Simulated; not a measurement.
IrRh3:

```xyz
4
Lattice="3.8171 0.0000 0.0000 0.0000 3.8171 0.0000 0.0000 0.0000 3.8171" Properties=species:S:1:pos:R:3 pbc="T T T"
Ir    0.0000    0.0000    0.0000
Rh    1.9085    1.9085    0.0000
Rh    1.9085    0.0000    1.9085
Rh    0.0000    1.9085    1.9085
```

The cell comes from a database or a generator and needn't be the stable form of this composition.

Base run:

```yaml
Program: an electronic-structure code
Functional: PBEsol
Potentials_or_basis: all-electron LAPW, scalar-relativistic
Cutoff: 260 eV
Density_cutoff: 1040 eV
Basis_error_allowed: 0.002 eV/atom
k_mesh: 7 × 7 × 7
Occupations: fermi-dirac, width 0.05 eV
Spin: no spin polarisation
```

Its results: pressure -6.0 GPa.

**Question.** The run is repeated on the same cell with these changes: functional from PBEsol to LDA. What comes out?

**Answer.** Pressure -12.0 GPa.

LDA binds more tightly than PBEsol, so the same cell stands under less pressure.

Not every run made on this cell is shown here.

Wall-clock times with 4 atoms in the input: LDA band structure, 31 s; PBEsol band structure, 32 s. They ran on 2 threads of Arm Neoverse V2. Each time covers all that its run computed. The hosts were shared, and the program was a development build.
